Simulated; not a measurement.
# Cl₂ on a SiC(100) slab cut from the P6_3mc phase: a line through a two-coordinate scan, part 3 of 3

How does the energy of Cl₂ on a SiC(100) slab cut from the P6_3mc phase (16 atoms of substrate and one adsorbate in a 2 × 1 cell) vary with distance Cl17-Cl18, at height of the Cl2 axis above the plane of C15 = 1.44 Å?

DFT PBE, scalar-relativistic, plane waves, PAW.

### Step 8. Point (2.931 Å, 1.44 Å)

Input file input.yaml:

```yaml
crystal:
  lattice:
    - [6.1840294415, 0.0, 0.0]
    - [0.0, 5.0738209075, 0.0]
    - [0.0, 0.0, 21.4686852809]
  atoms:
    - { symbol: Si, position: [0.0, 0.9954360492, 0.1863178834] }
    - { symbol: Si, position: [0.5, 0.9954360492, 0.1863178834] }
    - { symbol: C, position: [0.0, 0.6195639508, 0.1863178834] }
    - { symbol: C, position: [0.5, 0.6195639508, 0.1863178834] }
    - { symbol: Si, position: [0.25, 0.4954360492, 0.2278941492] }
    - { symbol: Si, position: [0.75, 0.4954360492, 0.2278941492] }
    - { symbol: C, position: [0.25, 0.1195639508, 0.2278941492] }
    - { symbol: C, position: [0.75, 0.1195639508, 0.2278941492] }
    - { symbol: Si, position: [0.25, 0.9936728878, 0.3150105301] }
    - { symbol: Si, position: [0.75, 0.9936728878, 0.3150105301] }
    - { symbol: C, position: [0.25, 0.6250368238, 0.3153399377] }
    - { symbol: C, position: [0.75, 0.6250368238, 0.3153399377] }
    - { symbol: Si, position: [0.0, 0.4650509809, 0.3404703165] }
    - { symbol: Si, position: [0.5, 0.4650509809, 0.3404703165] }
    - { symbol: C, position: [0.0, 0.1238203066, 0.3478874082] }
    - { symbol: C, position: [0.5, 0.1238203066, 0.3478874082] }
    - { symbol: Cl, position: [0.5, -0.1650152725, 0.4149618463] }
    - { symbol: Cl, position: [0.5, 0.4126558857, 0.4149618463] }
basis:
  ecutwfc: 420
kpoints:
  mp_grid: { grid: [5, 5, 1] }
hamiltonian:
  xc: pbe
  pseudopotentials: { kind: paw, paw: { folder: soft_1 } }
scf:
  occupations: { method: gaussian, width: 0.05 }
output:
  forces: true
  eigenvalues: true
efield:
  axis: 3
  dipole_correction: true
  ramp_width: 0.04
```

Command:

```console
dft run input.yaml --threads 1 --pin off --max-ram 3072MiB --backend cpu --events-out ev --progress --plain --runs-dir out
```

The log of the run:

```text
Warning: RAYON_NUM_THREADS=1 ignored (pool sized by the plan → 1); use --threads N
Engine: dft, x86_64-unknown-linux-gnu
Pseudopotentials: kind: paw
Pseudopotential: Si, paw, valence charge 4, recommended cutoff 420 eV (normal), <dir>
Pseudopotential: C, paw, valence charge 4, recommended cutoff 420 eV (normal), <dir>
Pseudopotential: Cl, paw, valence charge 7, recommended cutoff 420 eV (normal), <dir>
Functional definition: PBE
  parameter kappa = 0.804
  parameter beta = 0.06672455060314922
  exchange = pbe_x(kappa = kappa, mu = beta*pi^2/3)
  correlation = pbe_c(beta = beta)
Crystal: 18 atoms, lattice volume = 673.616 Å³
Basis set: ecut = 420 eV, 13239 PW (Γ), exchange–correlation on 90×72×288 points (8 copies of the dense FFT grid, shifted against one another)
Bands: 57, of which v1, the nominal top of the filled ones, is band 39 counted from 1 (38 counted from 0)
Symmetry: 2 space group operations
Space group: Pm (ITA 6), of the structure as read, at distance tolerance 8.8e-5 Å
k-points: 9 of 25 (time reversal used)
Non-local potential: Si, projectors of the file, l = 0: 2, l = 1: 2, l = 2: 1
Non-local potential: C, projectors of the file, l = 0: 2, l = 1: 2, l = 2: 1
Non-local potential: Cl, projectors of the file, l = 0: 2, l = 1: 2, l = 2: 1
PAW form: soft (Blöchl's): semilocal exchange-correlation on the pseudo side does not see the compensation charge
PAW one-centre angular grid: Si, 110 points (default); XC on 64 Gauss nodes
PAW one-centre angular grid: C, 110 points (default); XC on 64 Gauss nodes
PAW one-centre angular grid: Cl, 110 points (default); XC on 64 Gauss nodes
Initial density: superposition of atomic densities (neutral atoms: chi_scale 0, normalization atom)
Initial wavefunctions: pseudopotential atomic-orbital guess
Functional: x = pbe(κ = 0.804, μ = 0.2195149727645171), c = pbe(β = 0.06672455060314922)
SCF iter   1: F=—  HF=-9259.255166 eV  |F-HF|=—  |Δ(HF+E_count)|=         —  Δρ=8.13e-2  dr2=6.98e1  ethr=3.10e-3  p=-0.000 e·Å  D=-6.88e-8 V/Å  ΔV_dip=0.00 eV  dr2_dipole=8.51e-2  V_vac-E_F(+/−)=6.77/6.77 eV  ⟨swp⟩=9.1  Hψ=3352  notcnv=0  defer=43
efield: sawtooth ramp at fractional position 0.7806 (placed from the atoms, in the widest stretch of the axis that holds none; the zero of the levels goes with the place), width 0.0400; the density the first Hamiltonian is built on has a dipole p = -0.000 e·Å; the dipole correction subtracts the counter field D = -6.88e-8 V/Å, which shifts the + side's vacuum level by +0.00 eV against the − side's; the planar-averaged density in the ramp window peaks in size at 1.4e-7 e/Å³
preconditioner: auto → Resta (q_TF=auto, 1.905 Å⁻¹)  ε∞=2.1  [insulator: Δε(μ)=0.656 eV  Ē_g=11.744 eV  σ=0.050 eV  W_gap=1.00  n_scr=80 (ndim 8)  ℏωp=12.5 eV  f_vac=0.610  D(μ)=0.00/eV (n_scr^D=0)  ε∞_Penn≈2.1  vacuum switching on, ρ_ref=1.0e-2 e/Å³]
SCF iter   2: F=—  HF=-9242.157850 eV  |F-HF|=—  |Δ(HF+E_count)|=    1.71e1  Δρ=3.61e-2  dr2=1.20e1  ethr=3.10e-3  p=0.210 e·Å  D=5.65e-2 V/Å  ΔV_dip=-1.21 eV  dr2_dipole=4.93e-2  V_vac-E_F(+/−)=3.75/4.96 eV  ⟨swp⟩=5.1  Hψ=1459  notcnv=0  defer=126
preconditioner: auto → LDOS  [insulator: Δε(μ)=0.061 eV  Ē_g=10.833 eV  σ=0.050 eV  W_gap=0.61  n_scr=80 (ndim 8)  ℏωp=12.5 eV  f_vac=0.616  D(μ)=2.70/eV (n_scr^D=4)  ε∞_Penn≈2.3  β→1.0]
SCF iter   3: F=—  HF=-9240.292719 eV  |F-HF|=—  |Δ(HF+E_count)|=    1.87e0  Δρ=9.44e-3  dr2=9.97e-1  ethr=3.10e-3  p=0.218 e·Å  D=5.85e-2 V/Å  ΔV_dip=-1.26 eV  dr2_dipole=9.79e-2  V_vac-E_F(+/−)=3.87/5.13 eV  ⟨swp⟩=3.6  Hψ=1044  notcnv=0  defer=116
SCF iter   4: F=—  HF=-9240.155066 eV  |F-HF|=—  |Δ(HF+E_count)|=   1.38e-1  Δρ=3.17e-3  dr2=8.69e-2  ethr=1.28e-3  p=0.139 e·Å  D=3.73e-2 V/Å  ΔV_dip=-0.80 eV  dr2_dipole=1.55e-4  V_vac-E_F(+/−)=4.01/4.81 eV  ⟨swp⟩=3.1  Hψ=697  notcnv=0  defer=116
SCF iter   5: F=—  HF=-9240.144978 eV  |F-HF|=—  |Δ(HF+E_count)|=   1.01e-2  Δρ=1.08e-3  dr2=1.07e-2  ethr=1.11e-4  p=0.145 e·Å  D=3.90e-2 V/Å  ΔV_dip=-0.84 eV  dr2_dipole=4.36e-4  V_vac-E_F(+/−)=3.97/4.81 eV  ⟨swp⟩=2.3  Hψ=791  notcnv=0  defer=116
SCF iter   6: F=—  HF=-9240.144132 eV  |F-HF|=—  |Δ(HF+E_count)|=   8.46e-4  Δρ=3.57e-4  dr2=1.68e-3  ethr=1.37e-5  p=0.143 e·Å  D=3.85e-2 V/Å  ΔV_dip=-0.83 eV  dr2_dipole=2.32e-4  V_vac-E_F(+/−)=3.96/4.79 eV  ⟨swp⟩=2.9  Hψ=827  notcnv=0  defer=113
SCF iter   7: F=—  HF=-9240.144250 eV  |F-HF|=—  |Δ(HF+E_count)|=   1.18e-4  Δρ=1.38e-4  dr2=2.49e-4  ethr=2.15e-6  p=0.141 e·Å  D=3.79e-2 V/Å  ΔV_dip=-0.81 eV  dr2_dipole=2.23e-5  V_vac-E_F(+/−)=3.97/4.78 eV  ⟨swp⟩=2.9  Hψ=714  notcnv=0  defer=111
SCF iter   8: F=—  HF=-9240.144285 eV  |F-HF|=—  |Δ(HF+E_count)|=   3.54e-5  Δρ=5.78e-5  dr2=4.97e-5  ethr=3.20e-7  p=0.140 e·Å  D=3.76e-2 V/Å  ΔV_dip=-0.81 eV  dr2_dipole=2.12e-10  V_vac-E_F(+/−)=3.97/4.78 eV  ⟨swp⟩=2.4  Hψ=744  notcnv=0  defer=111
SCF iter   9: F=—  HF=-9240.144256 eV  |F-HF|=—  |Δ(HF+E_count)|=   2.89e-5  Δρ=3.40e-5  dr2=1.87e-5  ethr=6.37e-8  p=0.140 e·Å  D=3.75e-2 V/Å  ΔV_dip=-0.81 eV  dr2_dipole=2.05e-9  V_vac-E_F(+/−)=3.97/4.78 eV  ⟨swp⟩=2.7  Hψ=807  notcnv=0  defer=111
SCF iter  10: F=—  HF=-9240.144255 eV  |F-HF|=—  |Δ(HF+E_count)|=   9.71e-7  Δρ=1.91e-5  dr2=6.69e-6  ethr=2.40e-8  p=0.139 e·Å  D=3.75e-2 V/Å  ΔV_dip=-0.80 eV  dr2_dipole=5.45e-7  V_vac-E_F(+/−)=3.97/4.78 eV  ⟨swp⟩=2.8  Hψ=687  notcnv=0  defer=111
SCF iter  11: F=—  HF=-9240.144255 eV  |F-HF|=—  |Δ(HF+E_count)|=   5.23e-7  Δρ=6.64e-6  dr2=6.39e-7  ethr=8.58e-9  p=0.139 e·Å  D=3.75e-2 V/Å  ΔV_dip=-0.80 eV  dr2_dipole=2.27e-8  V_vac-E_F(+/−)=3.97/4.77 eV  ⟨swp⟩=3.0  Hψ=694  notcnv=0  defer=111
SCF iter  12: F=-9240.144255 eV  HF=-9240.144255 eV  |F-HF|=5.37e-8  |Δ(HF+E_count)|=   8.18e-8  Δρ=2.64e-6  dr2=7.74e-8  ethr=1.28e-10  p=0.139 e·Å  D=3.75e-2 V/Å  ΔV_dip=-0.80 eV  dr2_dipole=2.22e-9  V_vac-E_F(+/−)=3.97/4.77 eV  ⟨swp⟩=28.0  Hψ=5328  notcnv=0
SCF 1 converged in 12 iterations: F = -9240.144255 eV  dr2 = 7.74e-8
SCF converged after 12 iterations
Free energy (F): -9240.144255 eV
Harris-Foulkes:  -9240.144255 eV  (|F-HF|=5.37e-8)
Internal energy: -9240.139165 eV  (E = F + TS)
E sigma→0 (E₀):  -9240.141710 eV
Entropy (-TS):   -0.005089 eV (-0.283 meV/atom)
Fermi energy:    -0.037744 eV
Dipole field:    D = 0.037507 V/Å  (p = 0.139623 e·Å, saw-weighted, corrected)
Work function:   Φ+ = 3.9698 eV   Φ− = 4.7750 eV
Levels:          The Fermi level and band energies are counted from a zero that moves with the ramp; work functions are not
--- Per-component energies (eV) ---
  E_band       = -566.364775
  E_kinetic    = 1373.231218
  E_local      = -33281.696539  (includes V_loc(G=0)·N_el)
  E_nonlocal   = 432.989184
  E_hartree    = 16043.490451
  E_xc         = -1058.007279
  E_vxc        = -1098.775171  (∫ρ·V_xc dr)
  E_paw        = -6210.396264  (= ΣΔE_a)
  E_vpaw       = -79.475562  (= ΣTr[D̂ρ^β])
  E_aug_tail   = 0.000648  (compensation charges beyond the density's cutoff)
  E_efield     = 0.002618  (sawtooth field / dipole correction)
  E_vefield    = 0.378363  (∫n·V_field dr)
  E_ewald      = 13460.246797
  E_smearing   = -0.005089  (= −TS)
  E_closure    = -0.000000  (closes the sum)
  Σ components = -9240.144255   (vs F -9240.144255, Δ=0.00e0)
--- Forces (eV/Å), atoms counted from 1 ---
  atom   1  Si     0.00000000    -2.18862421     1.81223457
  atom   2  Si     0.00000000    -2.23253373     2.13984957
  atom   3  C      0.00000000     1.19985566     1.30650768
  atom   4  C      0.00000000     1.26291908     1.49207670
  atom   5  Si    -0.34443412     0.94508567    -2.62270430
  atom   6  Si     0.34443412     0.94508567    -2.62270430
  atom   7  C      0.21875373     0.32260956    -0.56520007
  atom   8  C     -0.21875373     0.32260956    -0.56520007
  atom   9  Si    -0.92165623    -0.60318194    -1.44686310
  atom  10  Si     0.92165623    -0.60318194    -1.44686310
  atom  11  C     -0.35064266    -0.30459056    -1.19601780
  atom  12  C      0.35064266    -0.30459056    -1.19601780
  atom  13  Si     0.00000000     0.35270611    -0.26952032
  atom  14  Si     0.00000000     5.82984683   -19.98906629
  atom  15  C      0.00000000    -0.02838495     0.33976682
  atom  16  C      0.00000000    -2.91662348    -2.85014859
  atom  17  Cl     0.00000000     3.18741878     2.76452329
  atom  18  Cl     0.00000000    -5.18655489    24.91534016
  max |Σ_I F_I| component: 1.29e-4 eV/Å
--- Band table (eV; the first three rows and the last of 9) ---
  k-point 0: bands = ["-21.3031", "-16.8009", "-15.8814", "-14.0636", "-13.5800", "-13.5422", "-12.4767", "-11.6714", "-11.1898", "-10.9670", "-9.7436", "-9.5213", "-8.8119", "-8.7981", "-7.8426", "-7.5499", "-7.1655", "-7.0722", "-6.8444", "-6.6944", "-6.2417", "-5.7581", "-4.7406", "-4.7256", "-4.6797", "-4.3898", "-4.2010", "-3.8668", "-3.3800", "-2.8185", "-2.8097", "-2.6859", "-2.4225", "-2.3710", "-1.8780", "-1.4297", "-0.7615", "-0.6846", "-0.3965", "0.1251", "0.5098", "1.1275", "1.7823", "2.4972", "2.9370", "3.4563", "3.4817", "3.6749", "3.8590", "4.4050", "4.4100", "4.6328", "4.9781", "5.0696", "5.3897", "5.5134", "5.6623"]
  k-point 1: bands = ["-21.2288", "-17.2572", "-15.6398", "-13.7664", "-13.4509", "-13.4301", "-12.6986", "-11.7830", "-11.4263", "-11.0242", "-9.9963", "-9.3402", "-9.2540", "-8.2249", "-8.0276", "-7.5785", "-7.5432", "-6.9321", "-6.8972", "-6.3779", "-5.6659", "-5.2595", "-5.0170", "-4.7604", "-4.3943", "-4.0348", "-3.9030", "-3.5828", "-3.3057", "-3.1560", "-2.8026", "-2.6776", "-2.6757", "-2.5497", "-1.9867", "-1.5093", "-1.1717", "-0.9571", "-0.8309", "0.2367", "0.5273", "1.3191", "1.6120", "2.6733", "3.1148", "3.2595", "3.4718", "3.8461", "3.9992", "4.3442", "4.6092", "4.6992", "4.7094", "5.1122", "5.2154", "5.4672", "5.9625"]
  k-point 2: bands = ["-21.0925", "-17.8178", "-15.0961", "-14.1892", "-13.1355", "-13.0508", "-12.3976", "-12.1717", "-12.1677", "-10.8803", "-10.0574", "-9.5119", "-9.1404", "-8.3963", "-8.1531", "-7.9947", "-7.2726", "-6.9272", "-6.5019", "-5.8288", "-5.1930", "-5.1201", "-4.7254", "-4.1992", "-4.0551", "-3.9093", "-3.8342", "-3.5381", "-3.3186", "-3.2818", "-2.9615", "-2.7888", "-2.7343", "-2.4708", "-2.3409", "-2.0747", "-1.3278", "-1.2845", "-0.6803", "-0.0490", "0.3134", "1.2268", "1.8938", "2.9029", "2.9370", "3.2385", "3.5233", "3.8442", "4.1261", "4.3446", "4.3836", "4.5286", "4.7765", "5.2170", "5.3151", "5.4641", "5.5355"]
  k-point 8: bands = ["-21.0895", "-17.8055", "-14.6885", "-14.1520", "-13.7786", "-13.2871", "-12.7692", "-12.3549", "-11.7874", "-11.3639", "-9.9398", "-8.7549", "-8.5576", "-7.7543", "-7.6919", "-7.2172", "-6.9228", "-6.5474", "-6.3089", "-6.0902", "-5.7447", "-5.4314", "-5.2469", "-4.8613", "-4.6008", "-4.3315", "-4.0997", "-3.9396", "-3.6790", "-3.4869", "-3.2787", "-3.0899", "-2.9153", "-2.6229", "-2.3635", "-2.2475", "-1.6847", "-0.9234", "-0.7322", "0.1956", "0.3478", "1.1731", "1.9504", "3.5611", "3.7671", "3.9333", "4.2263", "4.4466", "4.6429", "4.7948", "4.9976", "5.1827", "5.2853", "5.4075", "5.5215", "5.6794", "5.8150"]
```

It took 23 s on 1 thread of Intel Xeon Platinum 8488C (Sapphire Rapids), shared host; peak memory 0.81 GiB.

This gives work function 3.97 eV (top face), 4.77 eV (bottom face); dipole along +c 0.140 e·Å per cell.

### Step 9. Point (3.191 Å, 1.44 Å)

input.yaml: that of step 8 with these lines changed.

```diff
@@ -22,4 +22,4 @@
     - { symbol: C, position: [0.5, 0.1238203066, 0.3478874082] }
-    - { symbol: Cl, position: [0.5, -0.1650152725, 0.4149618463] }
-    - { symbol: Cl, position: [0.5, 0.4126558857, 0.4149618463] }
+    - { symbol: Cl, position: [0.5, -0.1906369888, 0.4149618463] }
+    - { symbol: Cl, position: [0.5, 0.438277602, 0.4149618463] }
 basis:
```

Command:

```console
dft run input.yaml --threads 1 --pin off --max-ram 3072MiB --backend cpu --events-out ev --progress --plain --runs-dir out
```

The log of the run, cut to the lines that bear on the results:

```text
[...]
SCF converged after 11 iterations
Free energy (F): -9238.611070 eV
[...]
E sigma→0 (E₀):  -9238.610952 eV
Entropy (-TS):   -0.000235 eV (-0.013 meV/atom)
Fermi energy:    0.020316 eV
Dipole field:    D = 0.049736 V/Å  (p = 0.185148 e·Å, saw-weighted, corrected)
Work function:   Φ+ = 3.7188 eV   Φ− = 4.7865 eV
[...]
  atom   2  Si     0.00000000    -2.22267267     2.21600172
  atom   3  C      0.00000000     1.22734493     1.25512872
  atom   4  C      0.00000000     1.24579139     1.44287708
  atom   5  Si    -0.26490096     0.92858302    -2.56856493
  atom   6  Si     0.26490096     0.92858302    -2.56856493
  atom   7  C      0.13279250     0.28397905    -0.77084488
  atom   8  C     -0.13279250     0.28397905    -0.77084488
[...]
--- Band table (eV; the first three rows and the last of 9) ---
[...]
```

It took 24 s on 1 thread of Intel Xeon Platinum 8488C (Sapphire Rapids), shared host; peak memory 0.81 GiB.

From the log: gap on the mesh 0.17 eV (a mesh can miss band crossings, so it may be none); dipole along +c 0.185 e·Å per cell.

### Step 10. The line in numbers

What follows sums up all 3 parts.

| distance Cl17-Cl18 (Å) | step | energy (eV) | slope (eV per Å) |
| --- | --- | --- | --- |
| 1.900 | 3 | 3.9 | −14.5 |
| 2.000 | 4 | 2.6 | −11.2 |
| 2.106 | – | 1.6 | −8.4 |
| 2.270 | 5 | 0.5 | −4.6 |
| 2.467 | 6 | 0.0 | −1.1 |
| 2.689 | 7 | 0.12 | 2.0 |
| 2.931 | 8 | 0.9 | 4.2 |
| 3.191 | 9 | 2.4 | 8.2 |

Energies count from the lowest point of the line. Rows without a step come from runs not printed here or follow by symmetry. Slopes come from the forces (and the stress, where the cell changes), not from differences of energies.

In words: Of the points computed the energy is lowest at 2.467 Å. The highest point computed, at 1.900 Å, lies 3.9 eV above the lowest. This is one cut through a surface in two coordinates; the map's lowest point lies off it. The gap on the mesh closes on part of the grid. The runs have no spin polarisation; an open-shell atom or a torn bond's fragment regains its moment more than about 2.3 Å from its partners, so points where that holds lie too high, by up to some tenths of an eV; an intact closed-shell molecule is not affected. Spin polarisation is off in the runs that give these values; a magnetic solution could lie lower. Where forces pass 15 eV/Å atoms stand far too close, the PAW spheres overlap strongly and those numbers are rough.
